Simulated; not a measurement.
# BiTe: field gradients as cell or settings change

Aim: follow the field gradients at the nuclei of BiTe through further changes. The cell is an entry of the Crystallography Open Database (COD). Planned: ions relaxed at fixed cell; a check of algorithm with beta; functional r2SCAN at the relaxed positions; a check of ecutrho_ratio with accuracy.

Program: an electronic-structure code. Level of theory: DFT, PBE, plane-wave PAW, default files, scalar-relativistic, frozen cores, as far as a step names no other. These are calculated values, not measurements.

## Step 1: The system as given

The structure is trigonal, space group P-3m1 (No. 164). Conventional cell: a = 4.422 Å, b = 4.422 Å, c = 24.050 Å, α = 90.00°, β = 90.00°, γ = 120.00°. Bi (site symmetry 3m) has 6 Te at 3.09 to 3.28 Å as nearest neighbours. Bi (site symmetry 3m) has 6 Te at 3.07 to 3.21 Å as nearest neighbours. Around Bi (site symmetry 3m) lie 3 Bi at 3.22 Å and 3 Te at 3.45 Å. Te (site symmetry 3m) is surrounded by 3 Bi at 3.09 Å. Te (site symmetry 3m) is surrounded by 6 Bi at 3.21 to 3.28 Å. Around Te (site symmetry 3m) lie 6 Bi at 3.07 to 3.45 Å.

Coordinates:

```
Bi Te
1.0
     4.42200    0.00000    0.00000
    -2.21100    3.82956    0.00000
     0.00000    0.00000   24.05000
Bi Te
6 6
Direct
  0.00000 0.00000 0.12520
  0.00000 0.00000 0.87480
  0.33333 0.66667 0.29220
  0.66667 0.33333 0.70780
  0.66667 0.33333 0.45930
  0.33333 0.66667 0.54070
  0.33333 0.66667 0.05300
  0.66667 0.33333 0.94700
  0.66667 0.33333 0.21110
  0.33333 0.66667 0.78890
  0.00000 0.00000 0.36310
  0.00000 0.00000 0.63690
```

The earlier run gave: no gap over 0.1 eV on the mesh, largest force 1.257 eV/Å, pressure 1.6 GPa.

Like atoms gathered into sites:

| site | atoms | first shell | V_zz (10²¹ V/m²) | η | C_Q (MHz) |
| --- | --- | --- | --- | --- | --- |
| Bi1 | 1, 2 | 6 Te at 3.09–3.28 Å | 1.62 | 0.00 | -20.2 (²⁰⁹Bi) |
| Bi3 | 3, 4 | 6 Te at 3.07–3.21 Å | 2.53 | 0.00 | -31.6 (²⁰⁹Bi) |
| Bi5 | 5, 6 | 3 Bi at 3.22 Å, 3 Te at 3.45 Å | 12.30 | 0.00 | -154 (²⁰⁹Bi) |
| Te7 | 7, 8 | 3 Bi at 3.09 Å, 3 Te at 3.61 Å | -0.009 | 0.00 | – |
| Te9 | 9, 10 | 6 Bi at 3.21–3.28 Å | 7.82 | 0.00 | – |
| Te11 | 11, 12 | 6 Bi at 3.07–3.45 Å | 0.038 | 0.00 | – |

V_zz is the principal component of the electric field gradient with the largest magnitude, η = (V_xx − V_yy)/V_zz and C_Q = eQV_zz/h. Nuclear quadrupole moments: year-2017 set (Pyykkö). A dash under C_Q marks elements without a common quadrupolar isotope.

## Step 2: Ions relaxed at fixed cell

input.yaml reads:

```yaml
crystal:
  lattice:
    - [4.4219981227, 0.0, 0.0]
    - [-2.2109990613, 3.8295627097, 0.0]
    - [0.0, 0.0, 24.05]
  atoms:
    - { symbol: Bi, position: [0.0, 0.0, 0.1252] }
    - { symbol: Bi, position: [0.0, 0.0, 0.8748] }
    - { symbol: Bi, position: [0.3333333333, 0.6666666667, 0.2922] }
    - { symbol: Bi, position: [0.6666666667, 0.3333333333, 0.7078] }
    - { symbol: Bi, position: [0.6666666667, 0.3333333333, 0.4593] }
    - { symbol: Bi, position: [0.3333333333, 0.6666666667, 0.5407] }
    - { symbol: Te, position: [0.3333333333, 0.6666666667, 0.053] }
    - { symbol: Te, position: [0.6666666667, 0.3333333333, 0.947] }
    - { symbol: Te, position: [0.6666666667, 0.3333333333, 0.2111] }
    - { symbol: Te, position: [0.3333333333, 0.6666666667, 0.7889] }
    - { symbol: Te, position: [0.0, 0.0, 0.3631] }
    - { symbol: Te, position: [0.0, 0.0, 0.6369] }
kpoints:
  mp_grid: { grid: [11, 11, 2] }
scf:
  occupations: { method: fermi_dirac, width: 0.05 }
hamiltonian:
  xc: pbe
  pseudopotentials: { kind: paw, frozen_core: stored }
output:
  forces: true
  stress: true
  populations: true
  efg: { quadrupole_moments_barn: { Bi: -0.516 } }
relax:
  f_tol: 0.02
  max_steps: 60
```

Run with:

```console
$ dft run input.yaml --threads 4 --pin off --max-ram 8192MiB --backend cpu --events-out ev --progress --plain --runs-dir out
```

What it wrote:

```text
Warning: output.stress: scf.convergence.dr2_threshold = 1e-7 eV (the SCF's general default) is looser than the 1.2e-9 eV advised for a printed stress (1e-10 eV for each atom of the cell: 12). What an SCF threshold leaves in a stress goes as its square root, and in the free energy as the threshold itself, and one threshold admits the most on a small cell: of the crystals measured, under no hybrid functional and no lock of the moments, on runs that ended without the residual-converged pass, on stresses that held no estimate of that error, the worst erred by over 100 MPa in a component at 1e-7 eV an atom and by under 5 at 1e-10. Every solve of this run answers to scf.convergence.dr2_threshold, and the tensor of one is reported: a single SCF on the reported geometry and on this run's grids (its basis.xc_grid and basis.ecutrho_ratio typed), with scf.convergence.dr2_threshold at 1.2e-9 eV or tighter, prints it and tightens no other solve. Else set scf.convergence.dr2_threshold to 1.2e-9 eV or tighter. The threshold is an SCF's pass mark: one that does not reach it within its budget of iterations ends unconverged, or closes short of it on a stop that the run arms, and scf.convergence.dr2_threshold's page says what that costs each kind of run
Warning: RAYON_NUM_THREADS=4 ignored (pool sized by the plan → 4); use --threads N
Te, Bi: output.efg is read without spin–orbit coupling, which moves field gradients at and beside such atoms by some per cent and up to a factor of two; PAW files take it under magnetization.noncollinear and magnetization.spin_orbit
Engine: dft, x86_64-unknown-linux-gnu
Pseudopotentials: kind: paw
Pseudopotential: Bi, paw, valence charge 15, recommended cutoff 420 eV (normal), Bi.paw
Pseudopotential: Te, paw, valence charge 16, recommended cutoff 420 eV (normal), Te.paw
Functional definition: PBE
  parameter kappa = 0.804
  parameter beta = 0.06672455060314922
  exchange = pbe_x(kappa = kappa, mu = beta*pi^2/3)
  correlation = pbe_c(beta = beta)
Crystal: 12 atoms, lattice volume = 407.270 Å³
Basis set: ecut = 420 eV, 8019 PW (Γ), exchange–correlation on 60×60×324 points (8 copies of the dense FFT grid, shifted against one another)
Bands: 112, of which v1, the nominal top of the filled ones, is band 93 counted from 1 (92 counted from 0)
Symmetry: 12 space group operations
Space group: P-3m1 (ITA 164), of the structure as read, at distance tolerance 7.4e-5 Å
k-points: 32 of 242
Non-local potential: Bi, projectors of the file, l = 0: 2, l = 1: 2, l = 2: 2, l = 3: 2
Non-local potential: Te, projectors of the file, l = 0: 2, l = 1: 2, l = 2: 2, l = 3: 2
PAW form: soft (Blöchl's): semilocal exchange-correlation on the pseudo side does not see the compensation charge
PAW one-centre angular grid: Bi, 590 points (default); XC on 64 Gauss nodes
PAW one-centre angular grid: Te, 590 points (default); XC on 64 Gauss nodes
Initial density: superposition of atomic densities (neutral atoms: chi_scale 0, normalization atom), corrected by the library's trained network
Initial wavefunctions: pseudopotential atomic-orbital guess
Functional: x = pbe(κ = 0.804, μ = 0.2195149727645171), c = pbe(β = 0.06672455060314922)
SCF iter   1: F=—  HF=-116261.142386 eV  |F-HF|=—  |Δ(HF+E_count)|=         —  Δρ=2.01e-3  dr2=8.43e-1  ethr=1.77e-3  ⟨swp⟩=6.2  Hψ=13925  notcnv=0  defer=66
preconditioner: auto → LDOS  [insulator: Δε(μ)=0.271 eV  Ē_g=8.354 eV  σ=0.050 eV  W_gap=0.66  n_scr=96 (ndim 8)  ℏωp=14.9 eV  f_vac=0.011  D(μ)=0.19/eV (n_scr^D=2)  ε∞_Penn≈4.2  β→1.0]
SCF iter   2: F=—  HF=-116267.088834 eV  |F-HF|=—  |Δ(HF+E_count)|=    5.95e0  Δρ=3.11e-2  dr2=3.34e2  ethr=4.53e-4  ⟨swp⟩=4.8  Hψ=7603  notcnv=0  defer=206  recentre
SCF iter   3: F=—  HF=-116261.117337 eV  |F-HF|=—  |Δ(HF+E_count)|=    5.97e0  Δρ=1.44e-3  dr2=4.07e-1  ethr=4.53e-4  ⟨swp⟩=4.5  Hψ=9324  notcnv=0  defer=188
SCF iter   4: F=—  HF=-116261.102678 eV  |F-HF|=—  |Δ(HF+E_count)|=   1.47e-2  Δρ=8.92e-4  dr2=1.37e-1  ethr=2.19e-4  ⟨swp⟩=1.7  Hψ=4205  notcnv=0  defer=194
SCF iter   5: F=—  HF=-116261.098213 eV  |F-HF|=—  |Δ(HF+E_count)|=   4.47e-3  Δρ=4.31e-4  dr2=5.02e-3  ethr=7.35e-5  ⟨swp⟩=1.0  Hψ=4132  notcnv=0  defer=206
SCF iter   6: F=—  HF=-116261.098988 eV  |F-HF|=—  |Δ(HF+E_count)|=   7.76e-4  Δρ=3.79e-4  dr2=1.23e-2  ethr=2.70e-6  ⟨swp⟩=2.0  Hψ=3982  notcnv=0  defer=206
SCF iter   7: F=—  HF=-116261.098501 eV  |F-HF|=—  |Δ(HF+E_count)|=   4.87e-4  Δρ=2.21e-4  dr2=6.38e-3  ethr=2.70e-6  ⟨swp⟩=2.0  Hψ=3661  notcnv=0  defer=206
SCF iter   8: F=—  HF=-116261.098207 eV  |F-HF|=—  |Δ(HF+E_count)|=   2.94e-4  Δρ=5.01e-5  dr2=1.49e-4  ethr=2.70e-6  ⟨swp⟩=1.0  Hψ=3406  notcnv=0  defer=208
SCF iter   9: F=-116261.098204 eV  HF=-116261.098203 eV  |F-HF|=1.27e-7  |Δ(HF+E_count)|=   3.84e-6  Δρ=1.75e-5  dr2=9.46e-7  ethr=5.38e-9  ⟨swp⟩=4.1  Hψ=13141  notcnv=0
SCF 1 converged in 9 iterations: F = -116261.098204 eV  dr2 = 9.46e-7
relax step   1: F+E_penalty+E_count = -116261.09820362 eV  Δ(F+E_penalty+E_count) = +0.000e0 eV  max|allowed force component| = 1.251e0 eV/Å  Δτ_max = 0.0000 Å  (9 SCF iters, dr2 threshold 1.00e-5 eV, accepted)
[... 12 lines left out ...]
relax step   2: F+E_penalty+E_count = -116261.23047999 eV  Δ(F+E_penalty+E_count) = -1.323e-1 eV  max|allowed force component| = 7.254e-1 eV/Å  Δτ_max = 0.1949 Å  (7 SCF iters, dr2 threshold 9.77e-5 eV, accepted)
[... 10 lines left out ...]
relax step   3: F+E_penalty+E_count = -116261.30081460 eV  Δ(F+E_penalty+E_count) = -7.033e-2 eV  max|allowed force component| = 1.619e-1 eV/Å  Δτ_max = 0.0729 Å  (8 SCF iters, dr2 threshold 3.29e-5 eV, accepted)
[... 10 lines left out ...]
relax step   4: F+E_penalty+E_count = -116261.30357507 eV  Δ(F+E_penalty+E_count) = -2.760e-3 eV  max|allowed force component| = 7.991e-2 eV/Å  Δτ_max = 0.0386 Å  (8 SCF iters, dr2 threshold 1.64e-6 eV, accepted)
[... 10 lines left out ...]
relax step   5: F+E_penalty+E_count = -116261.30487166 eV  Δ(F+E_penalty+E_count) = -1.297e-3 eV  max|allowed force component| = 5.356e-3 eV/Å  Δτ_max = 0.0106 Å  (8 SCF iters, accepted)
NSCF: frozen V_eff on 32 k-points
the band table was solved once a step of the walk had ended and its energy, with any forces and stress, was formed, with the checks that follow a solve (16756 applications of the Hamiltonian). They found nothing against the state; the energy, forces and stress were not computed again (output.eigenvalues in the input reference)
SCF converged after 8 iterations
Free energy (F): -116261.304872 eV
Harris-Foulkes:  -116261.304872 eV  (|F-HF|=1.96e-9)
Internal energy: -116261.302103 eV  (E = F + TS)
E sigma→0 (E₀):  -116261.303488 eV
Entropy (-TS):   -0.002768 eV (-0.231 meV/atom)
Fermi energy:    9.705376 eV
--- Per-component energies (eV) ---
  E_band       = -2188.193576
  E_kinetic    = 2894.335507
  E_local      = -16851.570948  (includes V_loc(G=0)·N_el)
  E_nonlocal   = 1501.862879
  E_hartree    = 7877.190442
  E_xc         = -1655.739095
  E_vxc        = -1492.619151  (∫ρ·V_xc dr)
  E_paw        = -91951.115479  (= ΣΔE_a)
  E_vpaw       = -3994.577759  (= ΣTr[D̂ρ^β])
  E_aug_tail   = -0.003761  (compensation charges beyond the density's cutoff)
  E_ewald      = -18076.261648
  E_smearing   = -0.002768  (= −TS)
  E_closure    = -0.000000  (closes the sum)
  Σ components = -116261.304872   (vs F -116261.304872, Δ=0.00e0)
--- Forces (eV/Å), atoms counted from 1 ---
  atom   1  Bi    -0.00000000     0.00000000     0.00278649
  atom   2  Bi     0.00000000    -0.00000000    -0.00278649
  atom   3  Bi    -0.00000000    -0.00000000    -0.00427239
  atom   4  Bi     0.00000000     0.00000000     0.00427239
  atom   5  Bi    -0.00000000    -0.00000000     0.00257536
  atom   6  Bi     0.00000000     0.00000000    -0.00257536
  atom   7  Te    -0.00000000    -0.00000000     0.00071371
  atom   8  Te     0.00000000     0.00000000    -0.00071371
  atom   9  Te    -0.00000000    -0.00000000    -0.00351635
  atom  10  Te     0.00000000     0.00000000     0.00351635
  atom  11  Te     0.00000000     0.00000000     0.00535635
  atom  12  Te    -0.00000000    -0.00000000    -0.00535635
  max |Σ_I F_I| component: 1.23e-17 eV/Å
--- Stress (GPa, compression-positive) ---
        2.056653       0.000000       0.000000
        0.000000       2.056653       0.000000
        0.000000       0.000000       2.015288
  P = ⅓ Tr σ = 2.0429 GPa (20.429 kbar)
--- PAW observables at the nuclei: V_zz in 10²¹ V/m², potentials from the cell's mean, atoms counted from 1 ---
  atom   1  Bi V_zz =    +0.793557   η = 0.0000   by run symmetry: allowed   C_q = -9.9011 MHz
            electrostatic potential = -17829.202503 V   contact ρ = none
  atom   2  Bi V_zz =    +0.793557   η = 0.0000   by run symmetry: allowed   C_q = -9.9011 MHz
            electrostatic potential = -17829.202503 V   contact ρ = none
  atom   3  Bi V_zz =    +2.599777   η = 0.0000   by run symmetry: allowed   C_q = -32.4370 MHz
            electrostatic potential = -17829.226050 V   contact ρ = none
  atom   4  Bi V_zz =    +2.599777   η = 0.0000   by run symmetry: allowed   C_q = -32.4370 MHz
            electrostatic potential = -17829.226050 V   contact ρ = none
  atom   5  Bi V_zz =    +5.938478   η = 0.0000   by run symmetry: allowed   C_q = -74.0933 MHz
            electrostatic potential = -17830.185612 V   contact ρ = none
  atom   6  Bi V_zz =    +5.938478   η = 0.0000   by run symmetry: allowed   C_q = -74.0933 MHz
            electrostatic potential = -17830.185612 V   contact ρ = none
  atom   7  Te V_zz =    -1.335431   η = 0.0000   by run symmetry: allowed
            electrostatic potential = -8649.184015 V   contact ρ = none
  atom   8  Te V_zz =    -1.335431   η = 0.0000   by run symmetry: allowed
            electrostatic potential = -8649.184015 V   contact ρ = none
  atom   9  Te V_zz =    +7.742496   η = 0.0000   by run symmetry: allowed
            electrostatic potential = -8649.354134 V   contact ρ = none
  atom  10  Te V_zz =    +7.742496   η = 0.0000   by run symmetry: allowed
            electrostatic potential = -8649.354134 V   contact ρ = none
  atom  11  Te V_zz =    +0.349960   η = 0.0000   by run symmetry: allowed
            electrostatic potential = -8649.159087 V   contact ρ = none
  atom  12  Te V_zz =    +0.349960   η = 0.0000   by run symmetry: allowed
            electrostatic potential = -8649.159087 V   contact ρ = none
--- Band table (eV; the first three rows and the last of 32) ---
  k-point 0: bands = ["-27.3716", "-27.3716", "-27.3716", "-27.3716", "-27.3699", "-27.3699", "-27.3678", "-27.3678", "-27.3678", "-27.3678", "-27.3464", "-27.3464", "-27.3426", "-27.3426", "-27.3385", "-27.3385", "-27.3376", "-27.3358", "-27.3358", "-27.3354", "-27.2032", "-27.2032", "-27.1983", "-27.1983", "-27.1982", "-27.1982", "-27.1729", "-27.1729", "-27.1729", "-27.1729", "-13.8262", "-13.8262", "-13.8262", "-13.8262", "-13.8170", "-13.8169", "-13.8137", "-13.8137", "-13.8137", "-13.8137", "-13.8055", "-13.8055", "-13.8055", "-13.8055", "-13.7976", "-13.7976", "-13.7936", "-13.7936", "-13.7936", "-13.7936", "-13.0347", "-13.0347", "-12.9057", "-12.9039", "-12.9039", "-12.7540", "-12.7382", "-12.7382", "-12.6445", "-12.6445", "-3.9270", "-3.8389", "-3.5115", "-3.2867", "-2.7541", "-1.8078", "-1.7267", "-0.1592", "-0.0649", "1.0992", "1.1101", "1.7875", "6.7515", "7.2224", "7.2240", "7.4490", "7.4490", "7.5080", "7.5080", "7.6286", "7.6286", "7.7683", "7.7787", "7.7787", "7.9475", "8.1525", "8.1525", "8.3205", "8.3205", "9.0742", "9.2339", "9.2339", "9.4493", "9.8322", "10.0966", "10.0966", "10.1911", "10.1911", "10.3565", "10.9169", "11.1208", "11.1208", "11.2152", "11.2152", "11.2329", "11.6064", "12.0823", "12.0823", "14.1513", "14.1783", "14.7390", "14.8891"]
[... 3 lines left out ...]
--- Relaxed structure (5 steps of the walk, 5 accepted, 0 SCFs on fresh bases) ---
  F+E_penalty+E_count = -116261.30487166 eV   max|allowed force component| = 5.356e-3 eV/Å
  atoms:
    - { symbol: Bi, position: [1.2903931374538488e-34, 2.0954632970449313e-35, 0.12476503007973364] }
    - { symbol: Bi, position: [-1.7808030428898973e-34, -1.2572779783028359e-35, 0.8752349699202661] }
    - { symbol: Bi, position: [0.3333333333333333, 0.6666666666666666, 0.29161851393063937] }
    - { symbol: Bi, position: [0.6666666666666666, 0.3333333333333333, 0.7083814860693604] }
    - { symbol: Bi, position: [0.6666666666666666, 0.3333333333333333, 0.4649501255116564] }
    - { symbol: Bi, position: [0.3333333333333333, 0.6666666666666666, 0.5350498744883433] }
    - { symbol: Te, position: [0.3333333333333333, 0.6666666666666666, 0.053593325787359654] }
    - { symbol: Te, position: [0.6666666666666666, 0.3333333333333333, 0.9464066742126399] }
    - { symbol: Te, position: [0.6666666666666666, 0.3333333333333333, 0.20871892936056963] }
    - { symbol: Te, position: [0.3333333333333333, 0.6666666666666666, 0.7912810706394302] }
    - { symbol: Te, position: [8.533547950096986e-35, -8.38185318714738e-36, 0.36360496668287196] }
    - { symbol: Te, position: [-1.3871784413401551e-34, -2.0954632970522285e-35, 0.6363950333171278] }
--- Löwdin populations: 12 sites ---
  site symbol       q [e]
     0     Bi     14.6560
     1     Bi     14.6560
     2     Bi     14.6688
     3     Bi     14.6688
     4     Bi     14.9723
     5     Bi     14.9723
     6     Te     16.1201
     7     Te     16.1201
     8     Te     16.2701
     9     Te     16.2701
    10     Te     16.1069
    11     Te     16.1069
  spilling = 0.002213 (of n_electrons = 186.000000)
```

Wall time 59 s (4 threads of AMD EPYC 9R14 (Zen 4), shared host); peak memory 2 GiB.

Relaxation path:

| step | energy change (eV) | largest force component (eV/Å) |
| --- | --- | --- |
| 1 | 0.0000 | 1.251 |
| 2 | -0.1323 | 0.725 |
| 3 | -0.2026 | 0.162 |
| 4 | -0.2054 | 0.080 |
| 5 | -0.2067 | 0.005 |

Largest displacement: 0.136 Å (atom 5 and its like, Bi); mean 0.041 Å.

At the end: gap on the mesh 0.16 eV, largest force 0.005 eV/Å, pressure 2.0 GPa.

What changed since step 1 (V_zz in 10²¹ V/m²):

| site | atoms | V_zz, step 1 | V_zz, step 2 | η, step 1 | η, step 2 |
| --- | --- | --- | --- | --- | --- |
| Bi1 | 1, 2 | 1.62 | 0.79 | 0.00 | 0.00 |
| Bi3 | 3, 4 | 2.53 | 2.60 | 0.00 | 0.00 |
| Bi5 | 5, 6 | 12.30 | 5.94 | 0.00 | 0.00 |
| Te7 | 7, 8 | -0.009 | -1.34 | 0.00 | 0.00 |
| Te9 | 9, 10 | 7.82 | 7.74 | 0.00 | 0.00 |
| Te11 | 11, 12 | 0.038 | 0.35 | 0.00 | 0.00 |

Site by site (atoms counted from 1):

| site | atoms | first shell | V_zz (10²¹ V/m²) | η | C_Q (MHz) |
| --- | --- | --- | --- | --- | --- |
| Bi1 | 1, 2 | 6 Te at 3.07–3.25 Å | 0.79 | 0.00 | -9.90 (²⁰⁹Bi) |
| Bi3 | 3, 4 | 6 Te at 3.08–3.24 Å | 2.60 | 0.00 | -32.4 (²⁰⁹Bi) |
| Bi5 | 5, 6 | 3 Bi at 3.06 Å, 3 Te at 3.53 Å | 5.94 | 0.00 | -74.1 (²⁰⁹Bi) |
| Te7 | 7, 8 | 3 Bi at 3.07 Å, 3 Te at 3.63 Å | -1.34 | 0.00 | – |
| Te9 | 9, 10 | 6 Bi at 3.24–3.25 Å | 7.74 | 0.00 | – |
| Te11 | 11, 12 | 6 Bi at 3.08–3.53 Å | 0.35 | 0.00 | – |

Direction of the V_zz axis (Cartesian unit vector):

| site | atom | x | y | z |
| --- | --- | --- | --- | --- |
| Bi1 | 1 | 0.00 | 0.00 | 1.00 |
| Bi3 | 3 | 0.00 | 0.00 | 1.00 |
| Bi5 | 5 | 0.00 | 0.00 | 1.00 |
| Te7 | 7 | 0.00 | 0.00 | 1.00 |
| Te9 | 9 | 0.00 | 0.00 | 1.00 |
| Te11 | 11 | 0.00 | 0.00 | 1.00 |

The sizes of the gradients above 0.15 moved by 51 % in the median, over a factor of two at the site that moves most (small gradients counted from 0.15; Te7, -0.009 to -1.34). With rigid cores the core electrons don't respond to the crystal's field.

(Part 1 of 4 ends here.)
